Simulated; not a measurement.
# SrBiO3: where the electrons are, part 2 of 2

For SrBiO3 at its listed geometry, this session asks how the density differs from that of free atoms, which states sit where, where a hole goes and how charge passes between sublattices.

DFT PBE, scalar-relativistic, plane waves, PAW.

## Step 6: The crystal without its Sr atoms

The atoms left keep their places in the same cell.

Input file input.yaml:

```yaml
crystal:
  lattice:
    - [5.948, 0.0, 0.0]
    - [0.0, -6.0951, 0.0]
    - [-0.0093301827, 0.0, -8.4853948705]
  atoms:
    - { symbol: Bi, position: [0.0, 0.0, 0.0] }
    - { symbol: Bi, position: [0.5, 0.5, 0.5] }
    - { symbol: Bi, position: [0.0, 0.0, 0.5] }
    - { symbol: Bi, position: [0.5, 0.5, 0.0] }
    - { symbol: O, position: [0.4056, 0.4617, 0.241], spin: 1.0 }
    - { symbol: O, position: [0.0944, 0.9617, 0.259], spin: 1.0 }
    - { symbol: O, position: [0.5944, 0.5383, 0.759], spin: 1.0 }
    - { symbol: O, position: [0.9056, 0.0383, 0.741], spin: 1.0 }
    - { symbol: O, position: [0.284, 0.19, 0.546], spin: 1.0 }
    - { symbol: O, position: [0.216, 0.69, 0.954], spin: 1.0 }
    - { symbol: O, position: [0.716, 0.81, 0.454], spin: 1.0 }
    - { symbol: O, position: [0.784, 0.31, 0.046], spin: 1.0 }
    - { symbol: O, position: [0.187, 0.714, 0.556], spin: 1.0 }
    - { symbol: O, position: [0.313, 0.214, 0.944], spin: 1.0 }
    - { symbol: O, position: [0.813, 0.286, 0.444], spin: 1.0 }
    - { symbol: O, position: [0.687, 0.786, 0.056], spin: 1.0 }
magnetization:
  spin_polarized: true
basis:
  ecutwfc: 420
  fft_grid_basis: typed
kpoints:
  mp_grid: { grid: [4, 4, 4] }
hamiltonian:
  xc: pbe
  pseudopotentials: { kind: paw }
scf:
  occupations: { method: gaussian, width: 0.1 }
output:
  forces: true
  stress: true
  eigenvalues: true
  bader: true
  write_density: true
  volumetric_format: npy
  populations: true
```

Launch:

```console
$ dft run input.yaml --threads 4 --pin off --max-ram 8192MiB --backend cpu --events-out ev --progress --plain --runs-dir out
```

Standard output (excerpt; [...] marks lines left out):

```text
Warning: RAYON_NUM_THREADS=4 ignored (pool sized by the plan → 4); use --threads N
[...]
Pseudopotentials: kind: paw
Pseudopotential: Bi, paw, valence charge 15, recommended cutoff 420 eV (normal), Bi.paw
Pseudopotential: O, paw, valence charge 6, recommended cutoff 420 eV (normal), O.paw
Functional definition: PBE
[...]
Crystal: 16 atoms, lattice volume = 307.627 Å³
Basis set: ecut = 420 eV, 5991 PW (Γ), exchange–correlation on 80×90×120 points (8 copies of the dense FFT grid, shifted against one another)
Bands: 88, of which v1, the nominal top of the filled ones, is band 66 counted from 1 (65 counted from 0)
Symmetry: 4 space group operations
Space group: P21/c (ITA 14), of the structure as read, at distance tolerance 6.8e-5 Å
Magnetic group: BNS 14.75 (UNI 82), of the structure as read, at distance tolerance 6.8e-5 Å
k-points: 30 of 64
[...]
Starting moments: Σ|m| = 12 μB on 12 of 16 sites
[...]
    11      O      6.5979     0.3914
    12      O      6.5836     0.3558
    13      O      6.5836     0.3558
    14      O      6.5836     0.3558
    15      O      6.5836     0.3558
  spilling = 0.004706 (of n_electrons = 132.000000)
--- Bader charges: 16 sites ---
  site symbol  charge [e]  shift [e]    m [muB]
     0     Bi      2.2333     0.0022    -0.0301
     1     Bi      2.2332     0.0022    -0.0301
     2     Bi      2.5034     0.0039    -0.0340
     3     Bi      2.5034     0.0039    -0.0340
     4      O     -0.7933     0.0001     0.3154
     5      O     -0.7933     0.0001     0.3154
     6      O     -0.7933     0.0001     0.3154
     7      O     -0.7933     0.0001     0.3154
     8      O     -0.7970     0.0005     0.3805
     9      O     -0.7970     0.0005     0.3805
    10      O     -0.7969     0.0005     0.3805
    11      O     -0.7970     0.0005     0.3805
    12      O     -0.7780     0.0002     0.3450
    13      O     -0.7780     0.0002     0.3450
    14      O     -0.7780     0.0002     0.3450
    15      O     -0.7780     0.0002     0.3450
  estimated error of the sums over rays = 3.9e-4 e
```

Wall time 2.5 min (4 threads of Arm Neoverse N1, shared host); peak memory 1.5 GiB.

## Step 7: The Sr sublattice alone

The atoms left keep their places in the same cell.

Input file input.yaml:

```yaml
crystal:
  lattice:
    - [5.948, 0.0, 0.0]
    - [0.0, -6.0951, 0.0]
    - [-0.0093301827, 0.0, -8.4853948705]
  atoms:
    - { symbol: Sr, position: [0.9848, 0.5455, 0.251] }
    - { symbol: Sr, position: [0.5152, 0.0455, 0.249] }
    - { symbol: Sr, position: [0.0152, 0.4545, 0.749] }
    - { symbol: Sr, position: [0.4848, 0.9545, 0.751] }
basis:
  ecutwfc: 420
  fft_grid_basis: typed
kpoints:
  mp_grid: { grid: [4, 4, 4] }
hamiltonian:
  xc: pbe
  pseudopotentials: { kind: paw }
scf:
  occupations: { method: gaussian, width: 0.1 }
output:
  forces: true
  stress: true
  eigenvalues: true
  bader: true
  write_density: true
  volumetric_format: npy
```

Launch:

```console
$ dft run input.yaml --threads 4 --pin off --max-ram 8192MiB --backend cpu --events-out ev --progress --plain --runs-dir out
```

Standard output (excerpt; [...] marks lines left out):

```text
Warning: RAYON_NUM_THREADS=4 ignored (pool sized by the plan → 4); use --threads N
[...]
Pseudopotentials: kind: paw
Pseudopotential: Sr, paw, valence charge 10, recommended cutoff 420 eV (normal), Sr.paw
Functional definition: PBE
[...]
Crystal: 4 atoms, lattice volume = 307.627 Å³
Basis set: ecut = 420 eV, 5991 PW (Γ), exchange–correlation on 80×90×120 points (8 copies of the dense FFT grid, shifted against one another)
Bands: 24, of which v1, the nominal top of the filled ones, is band 20 counted from 1 (19 counted from 0)
Symmetry: 4 space group operations
Space group: P21/c (ITA 14), of the structure as read, at distance tolerance 6.8e-5 Å
k-points: 30 of 64
[...]
SCF iter   1: F=—  HF=-14174.984491 eV  |F-HF|=—  |Δ(HF+E_count)|=         —  Δρ=1.36e-3  dr2=9.61e-3  ethr=1.77e-3  ⟨swp⟩=10.6  Hψ=9002  notcnv=0
[...]
SCF iter   7: F=-14174.990273 eV  HF=-14174.990273 eV  |F-HF|=5.40e-9  |Δ(HF+E_count)|=   1.99e-7  Δρ=2.41e-6  dr2=1.77e-8  ethr=2.50e-10  ⟨swp⟩=12.3  Hψ=4630  notcnv=0
[...]
SCF converged after 7 iterations
Free energy (F): -14174.990273 eV
[...]
E sigma→0 (E₀):  -14174.972670 eV
Entropy (-TS):   -0.035204 eV (-8.801 meV/atom)
Fermi energy:    2.978220 eV
[...]
--- Forces (eV/Å), atoms counted from 1 ---
  atom   1  Sr     0.18879112    -0.10239428     0.01649106
  atom   2  Sr    -0.18879112    -0.10239428    -0.01649106
  atom   3  Sr    -0.18879112     0.10239428    -0.01649106
  atom   4  Sr     0.18879112     0.10239428     0.01649106
[...]
--- Stress (GPa, compression-positive) ---
       -1.320625      -0.000000      -0.001223
       -0.000000      -0.975782       0.000000
       -0.001223       0.000000      -1.635345
  P = ⅓ Tr σ = -1.3106 GPa (-13.106 kbar)
--- Band table (eV; the first three rows and the last of 30) ---
[...]
--- Bader charges: 4 sites ---
  site symbol  charge [e]  shift [e]
     0     Sr      0.0000     0.0000
     1     Sr      0.0000     0.0000
     2     Sr      0.0000     0.0000
     3     Sr      0.0000     0.0000
  estimated error of the sums over rays = 1.7e-4 e
```

It took 15 s on 4 threads of Arm Neoverse N1, shared host; peak memory 0.63 GiB.

## Step 8: Results

This closing draws on all 2 parts.

| quantity | value |
| --- | --- |
| gap on the mesh | 0.54 eV |
| pressure | 5.2 GPa |
| Bader charges | Sr +1.59, Bi +1.91 to +2.41, O -1.25 e |
| the top of the valence band | O 2p (75 %) and Bi 6s (20 %) |
| the bottom of the conduction band | O 2p (55 %), Bi 6s (25 %) and Bi 6p (15 %) |

What this shows: In space (atomic cells sized by Bader volumes, not orbital character) the change of density that the hole brings, screening included, divides as O about 65 %, Bi about 20 % and Sr about 15 %; this need not match the band edge's orbital character. Spin-orbit coupling is left out, which matters for the bands of Bi.

These are semilocal Kohn-Sham gaps, which aren't the measured quantity. Such gaps usually fall short of the measured ones; spin-orbit coupling, left out here, narrows gaps with Bi, so the two errors partly cancel.
